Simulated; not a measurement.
# HfHO (octet): inputs that go wrong

2 inputs are run for HfHO (octet) as typed; the log has to tell whether the result can be used and what must change.

Method: the settings change from run to run; program: unnamed code, Gaussian basis.

27 further runs of the same task are left out: 12 for a known fault of the program, 2 that didn't finish, 13 set aside as unsound or not needed. Runs told in other sessions of the task aren't counted.

**1. What is computed**

The geometry is a PBE0/def2-TZVP stationary point (not a proven minimum) of the parent state, kept for this charge and spin. No spin-orbit coupling is included. Elements past krypton take def2 core potentials.

3 atoms, charge 0, spin multiplicity 8.

Atoms are counted from 1 here; the program's logs count them from 0.

Bond lengths: Hf1–O2 2.641 Å, O2–H3 0.989 Å. Angles: Hf1–O2–H3 79.5°.

**2. Try 1**

in.yaml reads:

```yaml
crystal:
  periodic: [false, false, false]
  atoms:
    - {symbol: Hf, position_ang: [0.000000, -0.257744, 1.711606]}
    - {symbol: O, position_ang: [0.000000, -0.360612, -0.927017]}
    - {symbol: H, position_ang: [0.000000, 0.618356, -0.784589]}
basis:
  gaussian: {orbitals: def2-SVP, fitting: {mean_field: def2-universal-jkfit}}
magnetization: {spin_polarized: true, initial_magnetization: 8}
hamiltonian: {xc: hf}
output: {forces: true, orbitals: {seedname: orbitals}}
```

Run with:

```console
dft run in.yaml --threads 1 --pin off --events-out ev --progress --plain --max-ram 2393MiB
```

Log:

```text
Error: a molecule whose nuclei and cores have a total charge of 21 cannot have a net charge of 0 together with 8 unpaired electrons
```

Wall time 0.03 s (1 thread of Intel Xeon at 2.60GHz, shared host).

Diagnosis: The run was refused. The number of unpaired electrons doesn't fit the electron count. Cure: make charge and initial_magnetization agree.

**3. Try 2**

in.yaml reads:

```yaml
crystal:
  periodic: [false, false, false]
  atoms:
    - {symbol: Hf, position_ang: [0.000000, -0.257744, 1.711606]}
    - {symbol: O, position_ang: [0.000000, -0.360612, -0.927017]}
    - {symbol: H, position_ang: [0.000000, 0.618356, -0.784589]}
basis:
  gaussian: {orbitals: def2-SVP}
magnetization: {spin_polarized: false, initial_magnetization: 7}
correlation: {method: fic_mrcisd_q, electrons: outside_noble_gas, active_space: {window: {electrons: 40, orbitals: 30}}}
accuracy: high
```

Same command.

Log:

```text
Functional definition: HF
  name "HF"
  cite "Fock, Z. Phys. 61, 126 (1930) doi:10.1007/BF01340294"
  parent pbe
  exchange = exact_x
  correlation = 0
1032 factors; integrals over basis functions are off by at most 3.4e-9 eV
mean field evaluation 1: about -3324.7726 eV, gradient 3.0e1 eV
mean field evaluation 2: about -3324.8970 eV, gradient 3.0e1 eV
mean field evaluation 4: about -3329.2614 eV, gradient 7.9e0 eV
mean field evaluation 8: about -3330.0632 eV, gradient 9.3e-1 eV
mean field evaluation 16: about -3330.1534 eV, gradient 1.0e-1 eV
mean field evaluation 32: about -3329.2250 eV, gradient 3.2e0 eV
mean field evaluation 64: about -3330.1506 eV, gradient 9.6e-6 eV
mean field evaluation 96: about -3329.3197 eV, gradient 1.3e0 eV
mean field evaluation 128: about -3330.1536 eV, gradient 1.4e-2 eV
mean field evaluation 160: about -3330.1524 eV, gradient 1.6e-1 eV
mean field evaluation 192: about -3330.0865 eV, gradient 7.5e-1 eV
mean field evaluation 224: about -3329.8723 eV, gradient 1.2e0 eV
mean field evaluation 256: about -3330.1158 eV, gradient 1.9e0 eV
mean field evaluation 288: about -3325.4574 eV, gradient 2.6e1 eV
mean field evaluation 320: about -3328.5537 eV, gradient 3.6e0 eV
mean field evaluation 352: about -3330.1101 eV, gradient 1.0e0 eV
mean field evaluation 384: about -3326.8021 eV, gradient 2.0e1 eV
mean field evaluation 416: about -3330.1535 eV, gradient 9.7e-4 eV
mean field -3330.15354113 eV, -122.3808853772 hartree, gradient 2.9e-8 eV, S^2 15.750000; 15 other end points of the search recorded, 0 dependent functions left out
reference -3330.15354113 eV, -122.3808853772 hartree; 14, 7 occupied and 37, 44 virtual orbitals, 1032 factors
Error: 40 electrons in 30 orbitals form no window around the highest filled level of the reference
```

It took 9 s on 1 thread of Intel Xeon at 2.60GHz, shared host.

Diagnosis: The run stopped with an error. The active window can't be built from these electrons and orbitals. Cure: choose counts that fit the spin, the electrons and the basis.

**4. How the runs ended**

```csv
try,level,ended,cause,time
1,HF (UHF)/def2-SVP,refused,the number of unpaired electrons doesn't fit the electron count,0.03 s
2,"MRCISD+Q(40,30)/def2-SVP",stopped by an error,the active window can't be built from these electrons and orbitals,9 s
```

1 refused, 1 stopped by an error.
